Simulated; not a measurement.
# C6H17Cl2HfNSi: single points with varied inputs, part 2 of 2

Gaussian basis; the settings change from run to run.

### Step 6. rPW86-PBE/def2-mTZVP

Set apart from the defaults: coordinates scaled by 0.92, a point charge of 0.50 e beside it, D4 dispersion.

Contents of in.yaml:

```yaml
crystal:
  periodic: [false, false, false]
  atoms:
    - {symbol: C, position_ang: [0.264120, 1.196696, 2.612736]}
    - {symbol: N, position_ang: [0.097092, 1.732307, 1.406303]}
    - {symbol: C, position_ang: [1.101358, 2.519194, 1.038724]}
    - {symbol: Hf, position_ang: [-1.424605, 1.278339, 0.483355]}
    - {symbol: Cl, position_ang: [-1.489725, 2.265432, -1.448805]}
    - {symbol: Cl, position_ang: [-3.157921, 1.519684, 1.773760]}
    - {symbol: C, position_ang: [-1.204793, -0.706073, 0.208154]}
    - {symbol: Si, position_ang: [-0.111635, -1.255221, -1.009933]}
    - {symbol: C, position_ang: [-0.868998, -1.155769, -2.554867]}
    - {symbol: C, position_ang: [0.342275, -2.893263, -0.703385]}
    - {symbol: C, position_ang: [1.318819, -0.284015, -1.005655]}
    - {symbol: H, position_ang: [1.088133, 0.612821, 2.645866]}
    - {symbol: H, position_ang: [-0.524270, 0.622368, 2.868362]}
    - {symbol: H, position_ang: [0.353778, 1.908570, 3.323395]}
    - {symbol: H, position_ang: [1.220063, 3.285858, 1.685690]}
    - {symbol: H, position_ang: [0.936021, 2.907157, 0.126980]}
    - {symbol: H, position_ang: [1.971926, 2.007912, 1.003567]}
    - {symbol: H, position_ang: [-2.116858, -1.106604, 0.029921]}
    - {symbol: H, position_ang: [-0.892741, -1.081769, 1.095105]}
    - {symbol: H, position_ang: [-1.142682, -0.212958, -2.771537]}
    - {symbol: H, position_ang: [-1.691804, -1.733543, -2.590613]}
    - {symbol: H, position_ang: [-0.244369, -1.469113, -3.278572]}
    - {symbol: H, position_ang: [0.968793, -3.235984, -1.412357]}
    - {symbol: H, position_ang: [0.806054, -2.980352, 0.185152]}
    - {symbol: H, position_ang: [-0.464481, -3.493713, -0.687574]}
    - {symbol: H, position_ang: [1.125472, 0.665136, -1.279083]}
    - {symbol: H, position_ang: [1.742586, -0.263358, -0.093383]}
    - {symbol: H, position_ang: [1.998375, -0.649738, -1.651304]}
basis:
  gaussian: {orbitals: def2-mTZVP, point_charges: [{charge: 0.50, position_ang: [4.746, 0.184, 0.990]}]}
hamiltonian: {xc: {name: rPW86-PBE}, dispersion: d4}
output: {forces: true}
```

Command:

```sh
$ dft run in.yaml --threads 11 --pin off --events-out ev --progress --plain --max-ram 174080MiB --backend cuda --devices 0, --max-vram 75GiB
```

The program printed:

```text
Functional definition: rPW86-PBE
  name "rPW86-PBE"
  cite "Murray, Lee & Langreth, J. Chem. Theory Comput. 5, 2754 (2009) doi:10.1021/ct900365q"
  cite "Perdew, Burke & Ernzerhof, Phys. Rev. Lett. 77, 3865 (1996) doi:10.1103/PhysRevLett.77.3865"
  parent pbe
  exchange = rpw86_x
  correlation = pbe_c
2990 factors; their error is unknown
mean field evaluation 1: about -42212.6856 eV, gradient 1.7e2 eV
mean field evaluation 2: about -41994.7291 eV, gradient 3.2e2 eV
mean field evaluation 4: about -42269.8354 eV, gradient 3.2e1 eV
mean field evaluation 8: about -42271.7927 eV, gradient 3.2e-1 eV
mean field evaluation 16: about -42271.6297 eV, gradient 2.2e-2 eV
mean field -42271.62972282 eV, -1553.4537395738 hartree, gradient 2.0e-5 eV, S^2 0.000000; 0 other end points of the search recorded, 0 dependent functions left out
the calculation of the forces begins
reference -42271.62989069 eV, -1553.4537457431 hartree; 60, 60 occupied and 226, 226 virtual orbitals, 2990 factors
Total energy: -42272.73544772 eV, -1553.4943742144 hartree
Atom 0 at     0.264120     1.196696     2.612736 Å, force    -0.181355    -0.730674     1.470892 eV/Å
Atom 1 at     0.097092     1.732307     1.406303 Å, force     0.405965     0.389362    -0.369514 eV/Å
Atom 2 at     1.101358     2.519194     1.038724 Å, force     0.919573     1.204106    -0.705571 eV/Å
Atom 3 at    -1.424605     1.278339     0.483355 Å, force    -2.418231    -0.281009    -1.359108 eV/Å
Atom 4 at    -1.489725     2.265432    -1.448805 Å, force    -0.194831     2.311947    -4.480453 eV/Å
Atom 5 at    -3.157921     1.519684     1.773760 Å, force    -3.977456     0.575199     2.967775 eV/Å
Atom 6 at    -1.204793    -0.706073     0.208154 Å, force     0.034983     0.247223    -0.057032 eV/Å
Atom 7 at    -0.111635    -1.255221    -1.009933 Å, force    -0.468493    -0.142220     0.115547 eV/Å
Atom 8 at    -0.868998    -1.155769    -2.554867 Å, force     0.012479     0.068130    -0.152194 eV/Å
Atom 9 at     0.342275    -2.893263    -0.703385 Å, force     0.154442    -0.112554    -0.010554 eV/Å
Atom 10 at     1.318819    -0.284015    -1.005655 Å, force     0.361803     0.219807    -0.044105 eV/Å
Atom 11 at     1.088133     0.612821     2.645866 Å, force     3.239034    -2.382386     0.334504 eV/Å
Atom 12 at    -0.524270     0.622368     2.868362 Å, force    -2.848321    -2.289558     1.306211 eV/Å
Atom 13 at     0.353778     1.908570     3.323395 Å, force     0.374897     2.615610     2.945356 eV/Å
Atom 14 at     1.220063     3.285858     1.685690 Å, force     0.668327     3.072106     2.399295 eV/Å
Atom 15 at     0.936021     2.907157     0.126980 Å, force    -0.329536     1.687822    -3.551586 eV/Å
Atom 16 at     1.971926     2.007912     1.003567 Å, force     3.623933    -1.887357    -0.194556 eV/Å
Atom 17 at    -2.116858    -1.106604     0.029921 Å, force    -3.336668    -1.427130    -0.578374 eV/Å
Atom 18 at    -0.892741    -1.081769     1.095105 Å, force     1.040387    -1.373175     3.260749 eV/Å
Atom 19 at    -1.142682    -0.212958    -2.771537 Å, force    -1.100669     3.528448    -0.978232 eV/Å
Atom 20 at    -1.691804    -1.733543    -2.590613 Å, force    -3.158062    -2.179669    -0.242790 eV/Å
Atom 21 at    -0.244369    -1.469113    -3.278572 Å, force     2.287634    -1.181717    -2.886470 eV/Å
Atom 22 at     0.968793    -3.235984    -1.412357 Å, force     2.406229    -1.458829    -2.673830 eV/Å
Atom 23 at     0.806054    -2.980352     0.185152 Å, force     1.782082    -0.485289     3.419257 eV/Å
Atom 24 at    -0.464481    -3.493713    -0.687574 Å, force    -3.014993    -2.380218     0.086155 eV/Å
Atom 25 at     1.125472     0.665136    -1.279083 Å, force    -0.591201     3.605111    -1.042239 eV/Å
Atom 26 at     1.742586    -0.263358    -0.093383 Å, force     1.674777     0.128719     3.555026 eV/Å
Atom 27 at     1.998375    -0.649738    -1.651304 Å, force     2.655276    -1.342299    -2.501958 eV/Å
Dipole moment:     0.170933    -0.089378     0.153664 e Å
```

Run time: 3.5 s. Hardware: 1 × H100 with 11 threads of AMD EPYC 7R13, shared host; peak host memory 2.1 GiB.

Largest force 5.046 eV/Å, dipole 1.18 D.

### Step 7. revPBE/def2-TZVPP

Options: high accuracy.

Contents of in.yaml:

```yaml
crystal:
  periodic: [false, false, false]
  atoms:
    - {symbol: C, position_ang: [0.287086, 1.300757, 2.839930]}
    - {symbol: N, position_ang: [0.105535, 1.882942, 1.528590]}
    - {symbol: C, position_ang: [1.197129, 2.738254, 1.129048]}
    - {symbol: Hf, position_ang: [-1.548483, 1.389499, 0.525385]}
    - {symbol: Cl, position_ang: [-1.619266, 2.462426, -1.574788]}
    - {symbol: Cl, position_ang: [-3.432523, 1.651831, 1.927999]}
    - {symbol: C, position_ang: [-1.309558, -0.767471, 0.226254]}
    - {symbol: Si, position_ang: [-0.121343, -1.364371, -1.097753]}
    - {symbol: C, position_ang: [-0.944563, -1.256271, -2.777030]}
    - {symbol: C, position_ang: [0.372038, -3.144851, -0.764549]}
    - {symbol: C, position_ang: [1.433498, -0.308712, -1.093103]}
    - {symbol: H, position_ang: [1.182754, 0.666110, 2.875941]}
    - {symbol: H, position_ang: [-0.569858, 0.676487, 3.117784]}
    - {symbol: H, position_ang: [0.384541, 2.074533, 3.612386]}
    - {symbol: H, position_ang: [1.326155, 3.571585, 1.832272]}
    - {symbol: H, position_ang: [1.017414, 3.159953, 0.138021]}
    - {symbol: H, position_ang: [2.143398, 2.182513, 1.090834]}
    - {symbol: H, position_ang: [-2.300933, -1.202830, 0.032523]}
    - {symbol: H, position_ang: [-0.970370, -1.175836, 1.190332]}
    - {symbol: H, position_ang: [-1.242046, -0.231476, -3.012540]}
    - {symbol: H, position_ang: [-1.838918, -1.884286, -2.815884]}
    - {symbol: H, position_ang: [-0.265619, -1.596862, -3.563665]}
    - {symbol: H, position_ang: [1.053036, -3.517374, -1.535171]}
    - {symbol: H, position_ang: [0.876146, -3.239514, 0.201252]}
    - {symbol: H, position_ang: [-0.504871, -3.797514, -0.747363]}
    - {symbol: H, position_ang: [1.223339, 0.722974, -1.390307]}
    - {symbol: H, position_ang: [1.894115, -0.286259, -0.101504]}
    - {symbol: H, position_ang: [2.172146, -0.706237, -1.794895]}
basis:
  gaussian: {orbitals: def2-TZVPP}
hamiltonian: {xc: {name: revPBE}}
accuracy: high
```

Launched as before.

The program printed:

```text
Functional definition: revPBE
  name "revPBE"
  cite "Zhang & Yang, Phys. Rev. Lett. 80, 890 (1998) doi:10.1103/PhysRevLett.80.890"
  cite "Perdew, Burke & Ernzerhof, Phys. Rev. Lett. 77, 3865 (1996) doi:10.1103/PhysRevLett.77.3865"
  parameter kappa = 1.245
  parameter beta = 0.06672455060314922
  exchange = pbe_x(kappa = kappa, mu = beta*pi^2/3)
  correlation = pbe_c(beta = beta)
11461 factors; integrals over basis functions are off by at most 8.8e-6 eV
mean field evaluation 1: about -42179.3353 eV, gradient 1.4e2 eV
mean field evaluation 2: about -41951.7381 eV, gradient 3.2e2 eV
mean field evaluation 4: about -42217.8816 eV, gradient 4.7e1 eV
mean field evaluation 8: about -42222.7775 eV, gradient 9.5e-1 eV
mean field evaluation 16: about -42222.7696 eV, gradient 1.3e-3 eV
mean field -42222.76958677 eV, -1551.6581626928 hartree, gradient 6.9e-8 eV, S^2 0.000000; 0 other end points of the search recorded, 0 dependent functions left out
reference -42222.76959486 eV, -1551.6581629900 hartree; 60, 60 occupied and 577, 577 virtual orbitals, 11461 factors
Total energy: -42222.76959486 eV, -1551.6581629900 hartree
```

It took 12 s on 1 × H100 with 11 threads of AMD EPYC 7R13, shared host; peak host memory 3.1 GiB.

### Step 8. BCCD(T)/def2-mTZVP

Options: coordinates scaled by 0.96.

Contents of in.yaml:

```yaml
crystal:
  periodic: [false, false, false]
  atoms:
    - {symbol: C, position_ang: [0.275603, 1.248727, 2.726333]}
    - {symbol: N, position_ang: [0.101314, 1.807625, 1.467447]}
    - {symbol: C, position_ang: [1.149243, 2.628724, 1.083886]}
    - {symbol: Hf, position_ang: [-1.486544, 1.333919, 0.504370]}
    - {symbol: Cl, position_ang: [-1.554495, 2.363929, -1.511797]}
    - {symbol: Cl, position_ang: [-3.295222, 1.585757, 1.850879]}
    - {symbol: C, position_ang: [-1.257175, -0.736772, 0.217204]}
    - {symbol: Si, position_ang: [-0.116489, -1.309796, -1.053843]}
    - {symbol: C, position_ang: [-0.906780, -1.206020, -2.665949]}
    - {symbol: C, position_ang: [0.357156, -3.019057, -0.733967]}
    - {symbol: C, position_ang: [1.376159, -0.296363, -1.049379]}
    - {symbol: H, position_ang: [1.135444, 0.639465, 2.760903]}
    - {symbol: H, position_ang: [-0.547064, 0.649427, 2.993073]}
    - {symbol: H, position_ang: [0.369159, 1.991552, 3.467891]}
    - {symbol: H, position_ang: [1.273109, 3.428721, 1.758981]}
    - {symbol: H, position_ang: [0.976717, 3.033555, 0.132500]}
    - {symbol: H, position_ang: [2.057662, 2.095213, 1.047200]}
    - {symbol: H, position_ang: [-2.208895, -1.154717, 0.031222]}
    - {symbol: H, position_ang: [-0.931555, -1.128803, 1.142719]}
    - {symbol: H, position_ang: [-1.192364, -0.222217, -2.892039]}
    - {symbol: H, position_ang: [-1.765361, -1.808915, -2.703249]}
    - {symbol: H, position_ang: [-0.254994, -1.532987, -3.421118]}
    - {symbol: H, position_ang: [1.010914, -3.376679, -1.473764]}
    - {symbol: H, position_ang: [0.841100, -3.109933, 0.193202]}
    - {symbol: H, position_ang: [-0.484676, -3.645614, -0.717468]}
    - {symbol: H, position_ang: [1.174405, 0.694055, -1.334695]}
    - {symbol: H, position_ang: [1.818350, -0.274808, -0.097443]}
    - {symbol: H, position_ang: [2.085261, -0.677988, -1.723100]}
basis:
  gaussian: {orbitals: def2-mTZVP}
hamiltonian: {xc: {name: HF}}
correlation: {method: bccd_t}
```

The command is unchanged.

The program printed:

```text
Functional definition: HF
  name "HF"
  cite "Fock, Z. Phys. 61, 126 (1930) doi:10.1007/BF01340294"
  parent pbe
  exchange = exact_x
  correlation = 0
2778 factors; integrals over basis functions are off by at most 1.0e-3 eV
mean field evaluation 1: about -42090.7952 eV, gradient 6.7e1 eV
mean field evaluation 2: about -42091.1812 eV, gradient 6.7e1 eV
mean field evaluation 4: about -42101.7581 eV, gradient 8.0e0 eV
mean field evaluation 8: about -42101.9518 eV, gradient 5.3e-1 eV
mean field evaluation 16: about -42090.7946 eV, gradient 6.7e1 eV
mean field -42101.95307355 eV, -1547.2182377241 hartree, gradient 1.5e-6 eV, S^2 0.000000; 0 other end points of the search recorded, 0 dependent functions left out
22 core orbitals not correlated: weight in the atoms' cores, before any rotation towards them, 1.000 or more for the frozen orbitals, at most 0.000 for the correlated occupied ones
reference -42101.95307355 eV, -1547.2182377241 hartree; 38, 38 occupied and 226, 226 virtual orbitals, 2778 factors
second order -44.29654965 eV of doubles, -0.00000000 eV of singles
cycle   1  -45.66968748 eV  change    -1.4e0 eV  update   1.6e-1
cycle   2  -46.64495882 eV  change   -9.8e-1 eV  update   5.2e-2
cycle   3  -46.92946062 eV  change   -2.8e-1 eV  update   2.9e-2
cycle   4  -46.93030044 eV  change   -8.4e-4 eV  update   7.1e-3
cycle   5  -46.92205492 eV  change    8.2e-3 eV  update   2.7e-3
cycle   6  -46.92081908 eV  change    1.2e-3 eV  update   1.0e-3
cycle   7  -46.92052875 eV  change    2.9e-4 eV  update   4.5e-4
cycle   8  -46.92044078 eV  change    8.8e-5 eV  update   1.4e-4
cycle   9  -46.92049294 eV  change   -5.2e-5 eV  update   5.3e-5
perturbative correction -1.62386180 eV, -0.0596758204 hartree
Total energy: -42150.49742829 eV, -1549.0022098563 hartree
```

Run time: 9.5 s. Hardware: 1 × H100 with 11 threads of AMD EPYC 7R13, shared host; peak host memory 2.1 GiB.

### Step 9. rPW86-PBE/def2-SVPD

Set apart from the defaults: multiplicity 3, atoms shaken by 0.15 Å.

Contents of in.yaml:

```yaml
crystal:
  periodic: [false, false, false]
  atoms:
    - {symbol: C, position_ang: [0.145646, 1.176174, 2.965335]}
    - {symbol: N, position_ang: [0.429083, 2.077302, 1.418353]}
    - {symbol: C, position_ang: [1.295086, 2.791671, 1.296728]}
    - {symbol: Hf, position_ang: [-1.340230, 1.380016, 0.454015]}
    - {symbol: Cl, position_ang: [-1.608323, 2.600325, -1.856749]}
    - {symbol: Cl, position_ang: [-3.469498, 1.532497, 1.818175]}
    - {symbol: C, position_ang: [-1.410393, -0.803443, 0.007348]}
    - {symbol: Si, position_ang: [0.005125, -1.136720, -1.171860]}
    - {symbol: C, position_ang: [-1.267193, -1.250308, -3.084781]}
    - {symbol: C, position_ang: [0.126026, -2.833740, -0.924694]}
    - {symbol: C, position_ang: [1.445944, -0.170994, -1.222604]}
    - {symbol: H, position_ang: [1.061316, 0.559441, 2.964765]}
    - {symbol: H, position_ang: [-0.896329, 0.488353, 3.307695]}
    - {symbol: H, position_ang: [0.399762, 1.963726, 3.455766]}
    - {symbol: H, position_ang: [1.343719, 3.605864, 1.811788]}
    - {symbol: H, position_ang: [1.057550, 3.268789, 0.181377]}
    - {symbol: H, position_ang: [2.068228, 2.049307, 0.864046]}
    - {symbol: H, position_ang: [-2.584214, -1.410217, 0.118532]}
    - {symbol: H, position_ang: [-1.084910, -1.185947, 1.275692]}
    - {symbol: H, position_ang: [-0.902841, -0.329519, -2.886621]}
    - {symbol: H, position_ang: [-1.749624, -1.906147, -3.092219]}
    - {symbol: H, position_ang: [-0.239234, -1.424189, -3.732120]}
    - {symbol: H, position_ang: [0.896462, -3.466011, -1.804930]}
    - {symbol: H, position_ang: [0.840833, -3.074451, 0.371047]}
    - {symbol: H, position_ang: [-0.372389, -4.043817, -0.683281]}
    - {symbol: H, position_ang: [1.147226, 0.640228, -1.497038]}
    - {symbol: H, position_ang: [1.983193, -0.386351, -0.050884]}
    - {symbol: H, position_ang: [2.130767, -0.778771, -1.778791]}
basis:
  gaussian: {orbitals: def2-SVPD}
magnetization: {spin_polarized: true, initial_magnetization: 2}
hamiltonian: {xc: {name: rPW86-PBE}}
output: {forces: true}
```

Same command.

The program printed:

```text
Functional definition: rPW86-PBE
  name "rPW86-PBE"
  cite "Murray, Lee & Langreth, J. Chem. Theory Comput. 5, 2754 (2009) doi:10.1021/ct900365q"
  cite "Perdew, Burke & Ernzerhof, Phys. Rev. Lett. 77, 3865 (1996) doi:10.1103/PhysRevLett.77.3865"
  parent pbe
  exchange = rpw86_x
  correlation = pbe_c
3377 factors; their error is unknown
mean field evaluation 1: about -42171.5172 eV, gradient 1.1e2 eV
mean field evaluation 2: about -41502.2676 eV, gradient 3.0e2 eV
mean field evaluation 4: about -42109.4523 eV, gradient 1.5e2 eV
mean field evaluation 8: about -42237.4251 eV, gradient 1.3e1 eV
mean field evaluation 16: about -42238.3931 eV, gradient 7.9e-1 eV
mean field evaluation 32: about -42238.2225 eV, gradient 1.3e-3 eV
mean field evaluation 64: about -42236.2492 eV, gradient 1.1e1 eV
mean field evaluation 96: about -42238.2021 eV, gradient 2.2e-1 eV
mean field evaluation 128: about -42238.1517 eV, gradient 3.3e-1 eV
mean field evaluation 160: about -42238.2152 eV, gradient 4.6e-1 eV
mean field -42238.22254368 eV, -1552.2260483846 hartree, gradient 8.0e-6 eV, S^2 2.007063; 10 other end points of the search recorded, 0 dependent functions left out
the calculation of the forces begins
reference -42238.22275019 eV, -1552.2260559740 hartree; 61, 59 occupied and 328, 330 virtual orbitals, 3377 factors
Total energy: -42238.22275019 eV, -1552.2260559740 hartree
Atom 0 at     0.145646     1.176174     2.965335 Å, force    -2.108291    -5.575940    -3.727343 eV/Å
Atom 1 at     0.429083     2.077302     1.418353 Å, force   -20.060111   -15.858719     4.086337 eV/Å
Atom 2 at     1.295086     2.791671     1.296728 Å, force    14.250219     7.770106    -9.381010 eV/Å
Atom 3 at    -1.340230     1.380016     0.454015 Å, force    -1.419800     0.851229    -0.647227 eV/Å
Atom 4 at    -1.608323     2.600325    -1.856749 Å, force     0.428249    -0.830614     1.390798 eV/Å
Atom 5 at    -3.469498     1.532497     1.818175 Å, force     0.802117    -0.167049    -0.290544 eV/Å
Atom 6 at    -1.410393    -0.803443     0.007348 Å, force    -2.670399    -1.417316     4.476328 eV/Å
Atom 7 at     0.005125    -1.136720    -1.171860 Å, force    -6.148695    -1.510232    -1.207760 eV/Å
Atom 8 at    -1.267193    -1.250308    -3.084781 Å, force    19.542338    15.285326    -0.793574 eV/Å
Atom 9 at     0.126026    -2.833740    -0.924694 Å, force     4.523873   -10.830486     2.311876 eV/Å
Atom 10 at     1.445944    -0.170994    -1.222604 Å, force     6.072360   -10.031487     6.938362 eV/Å
Atom 11 at     1.061316     0.559441     2.964765 Å, force    -0.281276    -0.550814    -0.202915 eV/Å
Atom 12 at    -0.896329     0.488353     3.307695 Å, force     2.687951     2.303397    -1.246578 eV/Å
Atom 13 at     0.399762     1.963726     3.455766 Å, force     0.712524     5.349308     4.506910 eV/Å
Atom 14 at     1.343719     3.605864     1.811788 Å, force     2.065080     5.565945     4.439507 eV/Å
Atom 15 at     1.057550     3.268789     0.181377 Å, force     0.919020     0.217467     0.916231 eV/Å
Atom 16 at     2.068228     2.049307     0.864046 Å, force     1.974409     1.223879     0.588478 eV/Å
Atom 17 at    -2.584214    -1.410217     0.118532 Å, force     2.944914     1.428603    -1.121014 eV/Å
Atom 18 at    -1.084910    -1.185947     1.275692 Å, force    -0.335571     1.209506    -3.071164 eV/Å
Atom 19 at    -0.902841    -0.329519    -2.886621 Å, force    -1.748003     4.365595     0.135858 eV/Å
Atom 20 at    -1.749624    -1.906147    -3.092219 Å, force   -14.509764   -17.592902     0.407664 eV/Å
Atom 21 at    -0.239234    -1.424189    -3.732120 Å, force    -2.230352    -0.582971     0.622253 eV/Å
Atom 22 at     0.896462    -3.466011    -1.804930 Å, force    -1.290302     2.054931     2.196834 eV/Å
Atom 23 at     0.840833    -3.074451     0.371047 Å, force    -1.115571     0.845454    -3.098208 eV/Å
Atom 24 at    -0.372389    -4.043817    -0.683281 Å, force    -0.019793     4.189251    -0.783440 eV/Å
Atom 25 at     1.147226     0.640228    -1.497038 Å, force    -2.249062    10.772347    -3.278878 eV/Å
Atom 26 at     1.983193    -0.386351    -0.050884 Å, force    -1.583625     1.362456    -2.878984 eV/Å
Atom 27 at     2.130767    -0.778771    -1.778791 Å, force     0.847560     0.153730    -1.288797 eV/Å
Dipole moment:     1.558056    -0.292920     0.669306 e Å
```

Run time: 20 s. Hardware: 1 × H100 with 11 threads of AMD EPYC 7R13, shared host; peak host memory 2.1 GiB.

Largest force 25.896 eV/Å, dipole 8.27 D, ⟨S²⟩ 2.007.

### Step 10. The runs in one table

```tsv
level	charge	multiplicity	geometry	functions	energy (eV)	time
PBE0-DH/def2-TZVPD	0	1	shaken	590	-42206.220	22 s
PBE/def2-SVPD	1	2	relaxed	389	-42177.487	8 s
SPW92/def2-TZVP	0	3	relaxed	470	-42036.474	9 s
LC-wPBE/ANO-RCC-VTZP	0	1	shaken	654	-451275.498	2 min
rPW86-PBE/def2-mTZVP	0	1	scaled, point charge	286	-42272.735	3.5 s
revPBE/def2-TZVPP	0	1	relaxed	637	-42222.770	12 s
BCCD(T)/def2-mTZVP	0	1	scaled	286	-42150.497	9.5 s
rPW86-PBE/def2-SVPD	0	3	shaken	389	-42238.223	20 s
```

### Step 11. What came out

What follows sums up all 2 parts.

| quantity | value |
| --- | --- |
| runs | 8 |
| quickest | rPW86-PBE/def2-mTZVP, 3.5 s |
| slowest | LC-wPBE/ANO-RCC-VTZP, 2 min |

In words: The runs differ in state or geometry as well as level, so their energies can't be set against each other. Run time spans a factor of 35, from rPW86-PBE/def2-mTZVP to LC-wPBE/ANO-RCC-VTZP. The jobs differ in tasks and options as well as level.
